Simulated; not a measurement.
**ZrN2 (singlet): correlated methods under varied settings at a displaced geometry (v1)**

What do other methods and options give for ZrN2 (singlet) at this geometry, and how long do they take?

Program: an electronic-structure code, Gaussian basis. Level of theory: the settings change from run to run. These are calculated values, not measurements.

7 further runs of the same task are left out: 1 that didn't finish, 6 set aside as unsound or not needed.

**1. What is computed**

The geometry is a PBE0/def2-TZVP stationary point (not a proven minimum) with its atoms shifted at random (size 0.040 Å). No spin-orbit coupling is included. Elements past krypton take def2 core potentials.

3 atoms, charge 0, spin multiplicity 1.

Atoms are counted from 1 here; the program's logs count them from 0.

Bond lengths: Zr1–N2 2.073 Å, Zr1–N3 2.025 Å, N2–N3 1.135 Å. Angles: N2–Zr1–N3 32.1°, Zr1–N2–N3 71.6°, Zr1–N3–N2 76.2°.

**2. CISD/def2-SVPD**

Contents of in.yaml:

```yaml
crystal:
  periodic: [false, false, false]
  atoms:
    - {symbol: Zr, position_ang: [-0.005439, -0.003175, -0.462498]}
    - {symbol: N, position_ang: [-0.006272, 0.577146, 1.527406]}
    - {symbol: N, position_ang: [0.041692, -0.556470, 1.484792]}
basis:
  gaussian: {orbitals: def2-SVPD}
hamiltonian: {pseudopotentials: {relativity: none}}
correlation: {active_space: {ras: {orbitals: [7, 0, 61], electrons: 14, max_holes: 2, max_particles: 2}, fixed_orbitals: true}}
```

Run with:

```bash
dft run in.yaml --threads 1 --pin off --events-out ev --progress --plain --max-ram 2393MiB
```

The log of the run:

```text
Functional definition: HF
  name "HF"
  cite "Fock, Z. Phys. 61, 126 (1930) doi:10.1007/BF01340294"
  parent pbe
  exchange = exact_x
  correlation = 0
711 factors; integrals over basis functions are off by at most 1.0e-3 eV
mean field evaluation 1: about -4219.1156 eV, gradient 3.5e1 eV
mean field evaluation 2: about -4219.1282 eV, gradient 3.5e1 eV
mean field evaluation 4: about -4223.5431 eV, gradient 3.8e0 eV
mean field evaluation 8: about -4223.7198 eV, gradient 5.4e-1 eV
mean field evaluation 16: about -4223.7316 eV, gradient 1.3e-6 eV
mean field evaluation 32: about -4223.7080 eV, gradient 5.5e-1 eV
mean field -4223.73163673 eV, -155.2192747018 hartree, gradient 1.4e-6 eV, S^2 0.000000; 1 other end points of the search recorded, 0 dependent functions left out
reference -4223.73163673 eV, -155.2192747018 hartree; 13, 13 occupied and 61, 61 virtual orbitals, 711 factors
state -4233.56178108 eV, -155.5805258436 hartree
Total energy: -4233.56178108 eV, -155.5805258436 hartree
```

It took 7.5 s on 1 thread of Arm Neoverse V2, shared host; peak memory 0.25 GiB.

From the report: 135,980 determinants.

**3. HF/def2-mTZVP**

Contents of in.yaml:

```yaml
crystal:
  periodic: [false, false, false]
  atoms:
    - {symbol: Zr, position_ang: [-0.005439, -0.003175, -0.462498]}
    - {symbol: N, position_ang: [-0.006272, 0.577146, 1.527406]}
    - {symbol: N, position_ang: [0.041692, -0.556470, 1.484792]}
basis:
  gaussian: {orbitals: def2-mTZVP}
magnetization: {spin_polarized: false}
hamiltonian: {xc: hf}
accuracy: high
output: {orbitals: {seedname: orbitals}}
```

Same command.

The log of the run:

```text
Functional definition: HF
  name "HF"
  cite "Fock, Z. Phys. 61, 126 (1930) doi:10.1007/BF01340294"
  parent pbe
  exchange = exact_x
  correlation = 0
1435 factors; integrals over basis functions are off by at most 3.2e-9 eV
mean field evaluation 1: about -4221.4843 eV, gradient 4.1e1 eV
mean field evaluation 2: about -4221.4939 eV, gradient 4.1e1 eV
mean field evaluation 4: about -4226.8126 eV, gradient 4.1e0 eV
mean field evaluation 8: about -4227.0384 eV, gradient 3.2e-1 eV
mean field evaluation 16: about -4227.0429 eV, gradient 8.6e-7 eV
mean field evaluation 32: about -4225.6496 eV, gradient 1.7e-1 eV
mean field evaluation 64: about -4222.5380 eV, gradient 2.7e0 eV
mean field evaluation 96: about -4225.6543 eV, gradient 8.7e-1 eV
mean field -4227.04294741 eV, -155.3409631248 hartree, gradient 2.0e-8 eV, S^2 0.000000; 3 other end points of the search recorded, 0 dependent functions left out
reference -4227.04294741 eV, -155.3409631248 hartree; 13, 13 occupied and 58, 58 virtual orbitals, 1435 factors
Total energy: -4227.04294741 eV, -155.3409631248 hartree
```

Wall time 2.2 s (1 thread of Arm Neoverse V2, shared host).

**4. BCCD on RHF/def2-SVP**

Contents of in.yaml:

```yaml
crystal:
  periodic: [false, false, false]
  atoms:
    - {symbol: Zr, position_ang: [-0.005439, -0.003175, -0.462498]}
    - {symbol: N, position_ang: [-0.006272, 0.577146, 1.527406]}
    - {symbol: N, position_ang: [0.041692, -0.556470, 1.484792]}
basis:
  gaussian: {orbitals: def2-SVP, fitting: {mean_field: def2-universal-jkfit}}
magnetization: {spin_polarized: false}
hamiltonian: {pseudopotentials: {relativity: none}}
correlation: {method: bccd, electrons: outside_noble_gas, diis_vectors: 2}
scf: {omitted_lower_state_checks: [cluster_reference]}
```

Same command.

The log of the run (excerpt; [...] marks lines left out):

```text
Functional definition: HF
  name "HF"
  cite "Fock, Z. Phys. 61, 126 (1930) doi:10.1007/BF01340294"
  parent pbe
[...]
409 factors; integrals over basis functions are off by at most 6.1e-2 eV
[...]
mean field -4223.51474639 eV, -155.2113041287 hartree, gradient 2.7e-6 eV, S^2 0.000000; 2 other end points of the search recorded, 0 dependent functions left out; unrestricted orbitals would lower it
6 core orbitals not correlated: weight in the atoms' cores, before any rotation towards them, 0.837 or more for the frozen orbitals, at most 0.157 for the correlated occupied ones
reference -4223.51474639 eV, -155.2113041287 hartree; 7, 7 occupied and 46, 46 virtual orbitals, 409 factors
second order -10.75592988 eV of doubles, -0.00000000 eV of singles
cycle   1  -10.47951320 eV  change    2.8e-1 eV  update   1.2e-1
[...]
cycle  28  -11.02284912 eV  change   -9.8e-7 eV  update   1.7e-5
Total energy: -4234.53759551 eV, -155.6163863623 hartree
Checks for a lower state left out: cluster_reference
```

Run time: 1.3 s. Hardware: 1 thread of Arm Neoverse V2, shared host.

From the report: correlation -11.0228 eV; largest double amplitude 0.16.

**5. CCSD(T) on RHF/def2-SVP**

Contents of in.yaml:

```yaml
crystal:
  periodic: [false, false, false]
  atoms:
    - {symbol: Zr, position_ang: [-0.005439, -0.003175, -0.462498]}
    - {symbol: N, position_ang: [-0.006272, 0.577146, 1.527406]}
    - {symbol: N, position_ang: [0.041692, -0.556470, 1.484792]}
basis:
  gaussian: {orbitals: def2-SVP}
magnetization: {spin_polarized: false}
correlation: {method: ccsd_t, electrons: outside_noble_gas}
accuracy: high
```

The command is unchanged.

The log of the run (excerpt; [...] marks lines left out):

```text
Functional definition: HF
  name "HF"
  cite "Fock, Z. Phys. 61, 126 (1930) doi:10.1007/BF01340294"
  parent pbe
[...]
1317 factors; integrals over basis functions are off by at most 3.2e-9 eV
[...]
mean field -4223.51701902 eV, -155.2113876462 hartree, gradient 1.6e-8 eV, S^2 0.000000; 5 other end points of the search recorded, 0 dependent functions left out; unrestricted orbitals would lower it
determinant -4223.51701902 eV, -155.2113876462 hartree, with singles and doubles -4234.57302082 eV, -155.6176882185 hartree
determinant -4222.09222633 eV, -155.1590274806 hartree, with singles and doubles -4233.25306267 eV, -155.5691806510 hartree
determinant -4220.78482515 eV, -155.1109813737 hartree, with singles and doubles -4231.57242127 eV, -155.5074182188 hartree
determinant -4220.71556058 eV, -155.1084359475 hartree, with singles and doubles -4232.25894331 eV, -155.5326474385 hartree
6 core orbitals not correlated: weight in the atoms' cores, before any rotation towards them, 0.837 or more for the frozen orbitals, at most 0.157 for the correlated occupied ones
reference -4223.51701902 eV, -155.2113876462 hartree; 7, 7 occupied and 46, 46 virtual orbitals, 1317 factors
second order -10.75579956 eV of doubles, -0.00000000 eV of singles
cycle   1  -11.05578174 eV  change    2.2e-4 eV  update   5.2e-3
[...]
cycle  37  -11.06047243 eV  change  -4.5e-12 eV  update   1.5e-9
perturbative correction -0.56972675 eV, -0.0209370719 hartree
Total energy: -4235.14721819 eV, -155.6387895827 hartree
```

It took 6.5 s on 1 thread of Arm Neoverse V2, shared host.

From the report: correlation -11.6302 eV; T1 0.024; largest double amplitude 0.15.

**6. CCSD(T)/def2-SVP**

Edit in.yaml of step 5 so:

```diff
@@ -7,5 +7,5 @@
 basis:
-  gaussian: {orbitals: def2-SVP}
+  gaussian: {orbitals: def2-SVP, fitting: {mean_field: def2-universal-jkfit}}
 magnetization: {spin_polarized: false}
-correlation: {method: ccsd_t, electrons: outside_noble_gas}
-accuracy: high
+hamiltonian: {xc: {name: r2SCAN}}
+correlation: {method: ccsd_t, electrons: outside_noble_gas, diis_vectors: 12}
```

The command is unchanged.

The log of the run (excerpt; [...] marks lines left out):

```text
Functional definition: r2SCAN
  name "r2SCAN"
  cite "Furness, Kaplan, Ning, Perdew & Sun, J. Phys. Chem. Lett. 11, 8208 (2020) doi:10.1021/acs.jpclett.0c02405"
  cite "Furness, Kaplan, Ning, Perdew & Sun, J. Phys. Chem. Lett. 11, 9248 (2020) doi:10.1021/acs.jpclett.0c03077"
  parent r2scan
[...]
409 factors; integrals over basis functions are off by at most 6.1e-2 eV
[...]
mean field -4252.76710544 eV, -156.2863084958 hartree, gradient 5.1e-6 eV, S^2 0.000000; 7 other end points of the search recorded, 0 dependent functions left out; unrestricted orbitals would lower it
6 core orbitals not correlated: weight in the atoms' cores, before any rotation towards them, 0.796 or more for the frozen orbitals, at most 0.197 for the correlated occupied ones
reference -4222.96720749 eV, -155.1911824452 hartree; 7, 7 occupied and 46, 46 virtual orbitals, 409 factors
second order -11.44197578 eV of doubles, -0.38533748 eV of singles
cycle   1  -10.82136548 eV  change    9.9e-1 eV  update   1.4e-1
[...]
cycle  17  -11.52245793 eV  change   -1.7e-5 eV  update   9.2e-6
perturbative correction -0.63510374 eV, -0.0233396320 hartree
Total energy: -4235.12476916 eV, -155.6379645960 hartree
```

It took 22 s on 1 thread of Arm Neoverse V2, shared host.

From the report: correlation -12.1576 eV; T1 0.033; largest double amplitude 0.15. The orbitals are Kohn-Sham ones, so correlation energy and T1 don't compare with those on Hartree-Fock orbitals.

**7. All runs side by side**

```
                                level         correlated  functions  energy (eV)   time
                       CISD/def2-SVPD  outside noble gas         74   -4233.5618  7.5 s
                        HF/def2-mTZVP                            71   -4227.0429  2.2 s
                 BCCD on RHF/def2-SVP  outside noble gas         59   -4234.5376  1.3 s
              CCSD(T) on RHF/def2-SVP  outside noble gas         59   -4235.1472  6.5 s
CCSD(T)/def2-SVP (on r2SCAN orbitals)  outside noble gas         59   -4235.1248   22 s
```

**8. Outcome**

| quantity | value |
| --- | --- |
| runs | 5 |
| quickest | BCCD on RHF/def2-SVP, 1.3 s |
| slowest | CCSD(T)/def2-SVP (on r2SCAN orbitals), 22 s |

**Reading.** Total energies in different bases, with other cores or another treatment of relativity can't be set against each other. CCSD(T)/def2-SVP (on r2SCAN orbitals) took 17 times as long as BCCD on RHF/def2-SVP; the jobs differ in more than the method.
